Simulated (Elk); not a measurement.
# GaSb3 (Fm-3m) in Elk: equation of state

Aim: energy against volume of GaSb3 in PBEsol, for its equilibrium volume and stiffness.

Program: Elk 11.2.3 (patched build). These are calculated values, not measurements. Logs are shortened: lines on timing, memory, paths and dates and some standing lists are left out, and cuts for length are marked.

**1. The structure**

It takes space group Fm-3m (No. 225, cubic). The conventional cell has a = 7.461 Å, b = 7.461 Å, c = 7.461 Å, α = 90.00°, β = 90.00°, γ = 90.00°. Sb (site symmetry m-3m) has 8 Sb at 3.23 Å as nearest neighbours. Sb (site symmetry -43m) is surrounded by 4 Sb at 3.23 Å and 4 Ga at 3.23 Å. Ga (site symmetry m-3m) has 8 Sb at 3.23 Å as nearest neighbours.

The cell comes from a database or a generator and needn't be the stable form of this composition.

**2. Equation of state, PBEsol, 24.40 Å³/atom (volume scaled by 0.94)**

Contents of elk.in:

```
tasks
  0

xctype
  22

rgkmax
  10.0

gmaxvr
  20.0

lmaxapw
  10

lmaxo
  8

nrmtscf
  1.5

nxlo
  2

lorbcnd
  .true.

nempty
  8

epspot
  1e-06

epsengy
  1e-05

maxscl
  120

stype
  3

swidth
  0.001837466

tforce
  .true.

sppath
  './'

avec
  0.00000000000 6.90588892323 6.90588892323
  6.90588892323 0.00000000000 6.90588892323
  6.90588892323 6.90588892323 0.00000000000

atoms
  2
  'Sb.in'
  3
  0.5000000000 0.5000000000 0.5000000000   0.000 0.000 0.000
  0.7500000000 0.7500000000 0.7500000000   0.000 0.000 0.000
  0.2500000000 0.2500000000 0.2500000000   0.000 0.000 0.000
  'Ga.in'
  1
  0.0000000000 0.0000000000 0.0000000000   0.000 0.000 0.000

ngridk
  6 6 6
```

Contents of Sb.in:

```
 'Sb'                                       : spsymb
 'antimony'                                 : spname
  -51.0000                                  : spzn
   221954.9021                              : spmass
  0.280056E-06    2.6000    44.3358    600    : rminsp, rmt, rmaxsp, nrmt
  17                                        : nstsp
   1   0   1   2.00000  T                   : nsp, lsp, ksp, occsp, spcore
   2   0   1   2.00000  T
   2   1   1   2.00000  T
   2   1   2   4.00000  T
   3   0   1   2.00000  T
   3   1   1   2.00000  T
   3   1   2   4.00000  T
   3   2   2   4.00000  T
   3   2   3   6.00000  T
   4   0   1   2.00000  T
   4   1   1   2.00000  T
   4   1   2   4.00000  T
   4   2   2   4.00000  F
   4   2   3   6.00000  F
   5   0   1   2.00000  F
   5   1   1   1.00000  F
   5   1   2   2.00000  F
   1                                        : apword
    0.1500   0  F                           : apwe0, apwdm, apwve
   0                                        : nlx
   5                                        : nlorb
   0   2                                    : lorbl, lorbord
    0.1500   0  F                           : lorbe0, lorbdm, lorbve
    0.1500   1  F
   1   2                                    : lorbl, lorbord
    0.1500   0  F                           : lorbe0, lorbdm, lorbve
    0.1500   1  F
   2   2                                    : lorbl, lorbord
    0.1500   0  F                           : lorbe0, lorbdm, lorbve
    0.1500   1  F
   2   2                                    : lorbl, lorbord
    0.1500   0  F                           : lorbe0, lorbdm, lorbve
   -1.2137   0  T
   0   2                                    : lorbl, lorbord
    0.1500   0  F                           : lorbe0, lorbdm, lorbve
   -0.4804   0  T
```

Contents of Ga.in:

```
 'Ga'                                       : spsymb
 'gallium'                                  : spname
  -31.0000                                  : spzn
   127097.2539                              : spmass
  0.359211E-06    2.4000    55.5610    500    : rminsp, rmt, rmaxsp, nrmt
  11                                        : nstsp
   1   0   1   2.00000  T                   : nsp, lsp, ksp, occsp, spcore
   2   0   1   2.00000  T
   2   1   1   2.00000  T
   2   1   2   4.00000  T
   3   0   1   2.00000  T
   3   1   1   2.00000  T
   3   1   2   4.00000  T
   3   2   2   4.00000  F
   3   2   3   6.00000  F
   4   0   1   2.00000  F
   4   1   1   1.00000  F
   1                                        : apword
    0.1500   0  F                           : apwe0, apwdm, apwve
   0                                        : nlx
   4                                        : nlorb
   0   2                                    : lorbl, lorbord
    0.1500   0  F                           : lorbe0, lorbdm, lorbve
    0.1500   1  F
   1   2                                    : lorbl, lorbord
    0.1500   0  F                           : lorbe0, lorbdm, lorbve
    0.1500   1  F
   2   2                                    : lorbl, lorbord
    0.1500   0  F                           : lorbe0, lorbdm, lorbve
    0.1500   1  F
   2   2                                    : lorbl, lorbord
    0.1500   0  F                           : lorbe0, lorbdm, lorbve
   -0.7036   0  T
```

Potentials or basis: APW+lo converged.

Started as:

```
OMP_NUM_THREADS=4 elk
```

INFO.OUT:

```text
┌─────────────────────────┐
│ Elk code version 11.2.3 │
└─────────────────────────┘

All units are atomic (Hartree, Bohr, etc.)

┌─────────────────────────────────────────────────┐
│ Ground-state run starting from atomic densities │
└─────────────────────────────────────────────────┘

Lattice vectors :
   0.000000000       6.905888923       6.905888923
   6.905888923       0.000000000       6.905888923
   6.905888923       6.905888923       0.000000000

Reciprocal lattice vectors :
 -0.4549150281      0.4549150281      0.4549150281
  0.4549150281     -0.4549150281      0.4549150281
  0.4549150281      0.4549150281     -0.4549150281

Unit cell volume      :    658.7016659
Brillouin zone volume :   0.3765744437

Muffin-tin inner radius fraction :   0.1000000000E-01

Nuclei treated as point charges

Species : 1 (Sb)
 parameters loaded from : Sb.in
 name : antimony
 nuclear charge    :   -51.00000000
 electronic charge :    51.00000000
 atomic mass :    221954.9021
 muffin-tin radius :    2.600000000
 number of radial points in muffin-tin :    897
 inner part over the whole radius :   0.9971803578E-02
 number on inner part of muffin-tin    :    646
 approximate nuclear radius :   0.8886795689E-04
 number of mesh points to nuclear radius :    337
 atomic positions (lattice), magnetic fields (Cartesian) :
  1 :   0.50000000  0.50000000  0.50000000    0.00000000  0.00000000  0.00000000
  2 :  -0.25000000 -0.25000000 -0.25000000    0.00000000  0.00000000  0.00000000
  3 :   0.25000000  0.25000000  0.25000000    0.00000000  0.00000000  0.00000000

Species : 2 (Ga)
 parameters loaded from : Ga.in
 name : gallium
 nuclear charge    :   -31.00000000
 electronic charge :    31.00000000
 atomic mass :    127097.2539
 muffin-tin radius :    2.400000000
 number of radial points in muffin-tin :    749
 inner part over the whole radius :   0.9932386014E-02
 number on inner part of muffin-tin    :    535
 approximate nuclear radius :   0.7562051033E-04
 number of mesh points to nuclear radius :    268
 atomic positions (lattice), magnetic fields (Cartesian) :
  1 :   0.00000000  0.00000000  0.00000000    0.00000000  0.00000000  0.00000000

Total number of atoms per unit cell :    4
Total muffin-tin volume :    278.7723657
 ratio of muffin-tin to unit cell volume :   0.4232149091

Spin treatment :
 spin-unpolarised

Number of Bravais lattice symmetries :   48
Number of crystal symmetries         :   48
Crystal has inversion symmetry
Real symmetric eigensolver will be used

k-point grid :      6     6     6
k-point offset :    0.000000000       0.000000000       0.000000000
k-point set is reduced with full crystal symmetry group
[... 131 lines left out ...]
 muffin-tins (core leakage)
  species : 1 (Sb)
   atom 1                    :    48.86935297     (  0.8144648966E-03)
   atom 2                    :    48.91298578     (  0.8113782044E-03)
   atom 3                    :    48.91298578     (  0.8113782044E-03)
  species : 2 (Ga)
   atom 1                    :    29.46821074     (  0.7739398894E-03)
 total in muffin-tins        :    176.1635353
 total calculated charge     :    183.9968658
 total charge                :    184.0000000
 error                       :   0.3134171721E-02

RMS change in Kohn-Sham potential (target) :   0.8558826001E-01 (  0.1000000000E-05)
Absolute change in total energy (target)   :   0.5013463008     (  0.1000000000E-04)

[... 13 loops left out; their totals and residuals stand in TOTENERGY.OUT and RMSDVS.OUT ...]

┌──────────────────┐
│ Loop number : 16 │
└──────────────────┘

Energies :
 Fermi                       :     0.28934423977463
 sum of occupied eigenvalues :     -12879.769804354
 electron kinetic            :      22494.995568724
 core electron kinetic       :      21918.020639410
 Coulomb                     :     -43302.229731065
 Coulomb potential           :     -34615.154032543
 nuclear-nuclear             :     -2270.2016594156
 electron-nuclear            :     -47493.384387149
 Madelung                    :     -25994.652714794
 xc potential                :     -759.61134053540
 exchange                    :     -566.80381382532
 correlation                 :     -11.096630247971
 electron entropic           :    -0.12680872022859E-02
 total energy                :     -21385.135874502
[... 10 lines left out ...]
 core                        :    126.0000000
 valence                     :    58.00000000
 interstitial                :    7.723834771
 muffin-tins (core leakage)
  species : 1 (Sb)
   atom 1                    :    48.92319067     (  0.7860159035E-03)
   atom 2                    :    48.92777292     (  0.7858584884E-03)
   atom 3                    :    48.92777292     (  0.7858584884E-03)
  species : 2 (Ga)
   atom 1                    :    29.49742872     (  0.7478198444E-03)
 total in muffin-tins        :    176.2761652
 total calculated charge     :    183.9969746
 total charge                :    184.0000000
 error                       :   0.3025429371E-02

RMS change in Kohn-Sham potential (target) :   0.8805874377E-08 (  0.1000000000E-05)
Absolute change in total energy (target)   :   0.9982937627E-05 (  0.1000000000E-04)

Convergence targets achieved

┌──────────────────┐
│ Loop number : 17 │
└──────────────────┘

Energies :
 Fermi                       :     0.28934424300345
 sum of occupied eigenvalues :     -12879.769804361
 electron kinetic            :      22494.995568523
 core electron kinetic       :      21918.020639399
 Coulomb                     :     -43302.229731130
 Coulomb potential           :     -34615.154032520
 nuclear-nuclear             :     -2270.2016594156
 electron-nuclear            :     -47493.384387256
 Madelung                    :     -25994.652714870
 xc potential                :     -759.61134036442
 exchange                    :     -566.80381382892
 correlation                 :     -11.096630247372
 electron entropic           :    -0.12680872237312E-02
 total energy                :     -21385.135874770
[... 10 lines left out ...]
 core                        :    126.0000000
 valence                     :    58.00000000
 interstitial                :    7.723834727
 muffin-tins (core leakage)
  species : 1 (Sb)
   atom 1                    :    48.92319068     (  0.7860159015E-03)
   atom 2                    :    48.92777293     (  0.7858584870E-03)
   atom 3                    :    48.92777293     (  0.7858584870E-03)
  species : 2 (Ga)
   atom 1                    :    29.49742873     (  0.7478198431E-03)
 total in muffin-tins        :    176.2761653
 total calculated charge     :    183.9969746
 total charge                :    184.0000000
 error                       :   0.3025429363E-02

┌──────────────────────────────┐
│ Self-consistent loop stopped │
└──────────────────────────────┘

Warning : core states of species 1 leak from the muffin-tin :   0.7860159015E-03

Warning : core states of species 2 leak from the muffin-tin :   0.7478198431E-03

Wrote STATE.OUT

Warning : forces can be off the total's slope at a low rgkmax or by a GGA

Forces :
 species :    1 (Sb)
  atom :    1
   Hellmann-Feynman          :    -0.00000000   -0.00000000   -0.00000000
   IBS                       :     0.00000000    0.00000000    0.00000000
   total force               :    -0.00000000   -0.00000000   -0.00000000
   total magnitude           :     0.00000000
  atom :    2
   Hellmann-Feynman          :    -0.00000000    0.00000000    0.00000000
   IBS                       :     0.00000000   -0.00000000    0.00000000
   total force               :    -0.00000000   -0.00000000    0.00000000
   total magnitude           :     0.00000000
  atom :    3
   Hellmann-Feynman          :    -0.00000000   -0.00000000   -0.00000000
   IBS                       :     0.00000000    0.00000000    0.00000000
   total force               :     0.00000000    0.00000000   -0.00000000
   total magnitude           :     0.00000000
 species :    2 (Ga)
  atom :    1
   Hellmann-Feynman          :     0.00000000    0.00000000   -0.00000000
   IBS                       :    -0.00000000   -0.00000000    0.00000000
   total force               :    -0.00000000   -0.00000000   -0.00000000
   total magnitude           :     0.00000000
```

Wall time 74 s (4 threads of Arm Neoverse V1, shared host); peak memory 0.57 GiB.

Results:

- Free energy: -581919.1922 eV
- Band gap on the k mesh: none (metal or under the smearing width)
- Density of states at the Fermi level: 4.39 states/eV per cell

Caveat: some core charge leaks from the spheres.

**3. Equation of state, PBEsol, 24.92 Å³/atom (volume scaled by 0.96)**

Edit elk.in of step 2 so:

```diff
@@ -52,5 +52,5 @@
 avec
-  0.00000000000 6.90588892323 6.90588892323
-  6.90588892323 0.00000000000 6.90588892323
-  6.90588892323 6.90588892323 0.00000000000
+  0.00000000000 6.95452354632 6.95452354632
+  6.95452354632 0.00000000000 6.95452354632
+  6.95452354632 6.95452354632 0.00000000000
```

Sb.in is that of step 2.

Ga.in is that of step 2.

Potentials or basis: APW+lo converged.

Started as:

```
OMP_NUM_THREADS=4 elk
```

It took 81 s on 4 threads of Arm Neoverse V1, shared host; peak memory 0.58 GiB.

The run converged. Its results:

```yaml
Free_energy: -581919.1794 eV
Band_gap_on_the_k_mesh: none (metal or under the smearing width)
Density_of_states_at_the_Fermi_level: 4.56 states/eV per cell
```

Caveat: some core charge leaks from the spheres.

**4. Equation of state, PBEsol, 25.44 Å³/atom (volume scaled by 0.98)**

Edit elk.in of step 3 so:

```diff
@@ -52,5 +52,5 @@
 avec
-  0.00000000000 6.95452354632 6.95452354632
-  6.95452354632 0.00000000000 6.95452354632
-  6.95452354632 6.95452354632 0.00000000000
+  0.00000000000 7.00248729320 7.00248729320
+  7.00248729320 0.00000000000 7.00248729320
+  7.00248729320 7.00248729320 0.00000000000
```

Sb.in is that of step 3.

Ga.in is that of step 3.

Started as:

```
OMP_NUM_THREADS=4 elk
```

It took 88 s on 4 threads of Arm Neoverse V1, shared host; peak memory 0.63 GiB.

It converged, with:

```
Free energy                          : -581919.1526 eV
Band gap on the k mesh               : none (metal or under the smearing width)
Density of states at the Fermi level : 4.70 states/eV per cell
```

Caveat: some core charge leaks from the spheres.

**5. Equation of state, PBEsol, 25.96 Å³/atom**

Edit elk.in of step 4 so:

```diff
@@ -52,5 +52,5 @@
 avec
-  0.00000000000 7.00248729320 7.00248729320
-  7.00248729320 0.00000000000 7.00248729320
-  7.00248729320 7.00248729320 0.00000000000
+  0.00000000000 7.04980283190 7.04980283190
+  7.04980283190 0.00000000000 7.04980283190
+  7.04980283190 7.04980283190 0.00000000000
```

Sb.in is that of step 4.

Ga.in is that of step 4.

Started as:

```
OMP_NUM_THREADS=4 elk
```

Run time: 79 s. Hardware: 4 threads of Arm Neoverse V1, shared host; peak memory 0.61 GiB.

Results (log left out):

```yaml
Free_energy: -581919.1139 eV
Band_gap_on_the_k_mesh: none (metal or under the smearing width)
Density_of_states_at_the_Fermi_level: 4.65 states/eV per cell
```

Caveat: some core charge leaks from the spheres.

**6. Equation of state, PBEsol, 26.48 Å³/atom (volume scaled by 1.02)**

Edit elk.in of step 5 so:

```diff
@@ -52,5 +52,5 @@
 avec
-  0.00000000000 7.04980283190 7.04980283190
-  7.04980283190 0.00000000000 7.04980283190
-  7.04980283190 7.04980283190 0.00000000000
+  0.00000000000 7.09649162856 7.09649162856
+  7.09649162856 0.00000000000 7.09649162856
+  7.09649162856 7.09649162856 0.00000000000
```

Sb.in is that of step 5.

Ga.in is that of step 5.

Potentials or basis: APW+lo converged.

Started as:

```
OMP_NUM_THREADS=4 elk
```

Run time: 83 s. Hardware: 4 threads of Arm Neoverse V1, shared host; peak memory 0.63 GiB.

Results (log left out):

- Free energy: -581919.0642 eV
- Band gap on the k mesh: none (metal or under the smearing width)
- Density of states at the Fermi level: 4.44 states/eV per cell

Caveat: some core charge leaks from the spheres.

**7. Equation of state, PBEsol, 27.00 Å³/atom (volume scaled by 1.04)**

Edit elk.in of step 6 so:

```diff
@@ -52,5 +52,5 @@
 avec
-  0.00000000000 7.09649162856 7.09649162856
-  7.09649162856 0.00000000000 7.09649162856
-  7.09649162856 7.09649162856 0.00000000000
+  0.00000000000 7.14257403423 7.14257403423
+  7.14257403423 0.00000000000 7.14257403423
+  7.14257403423 7.14257403423 0.00000000000
```

Sb.in is that of step 6.

Ga.in is that of step 6.

Started as:

```
OMP_NUM_THREADS=4 elk
```

It took 89 s on 4 threads of Arm Neoverse V1, shared host; peak memory 0.7 GiB.

The run converged. Its results:

| Quantity | Value |
| --- | --- |
| Free energy | -581919.0046 eV |
| Band gap on the k mesh | none (metal or under the smearing width) |
| Density of states at the Fermi level | 4.20 states/eV per cell |

Caveat: some core charge leaks from the spheres.

(Part 1 of 2 ends here.)
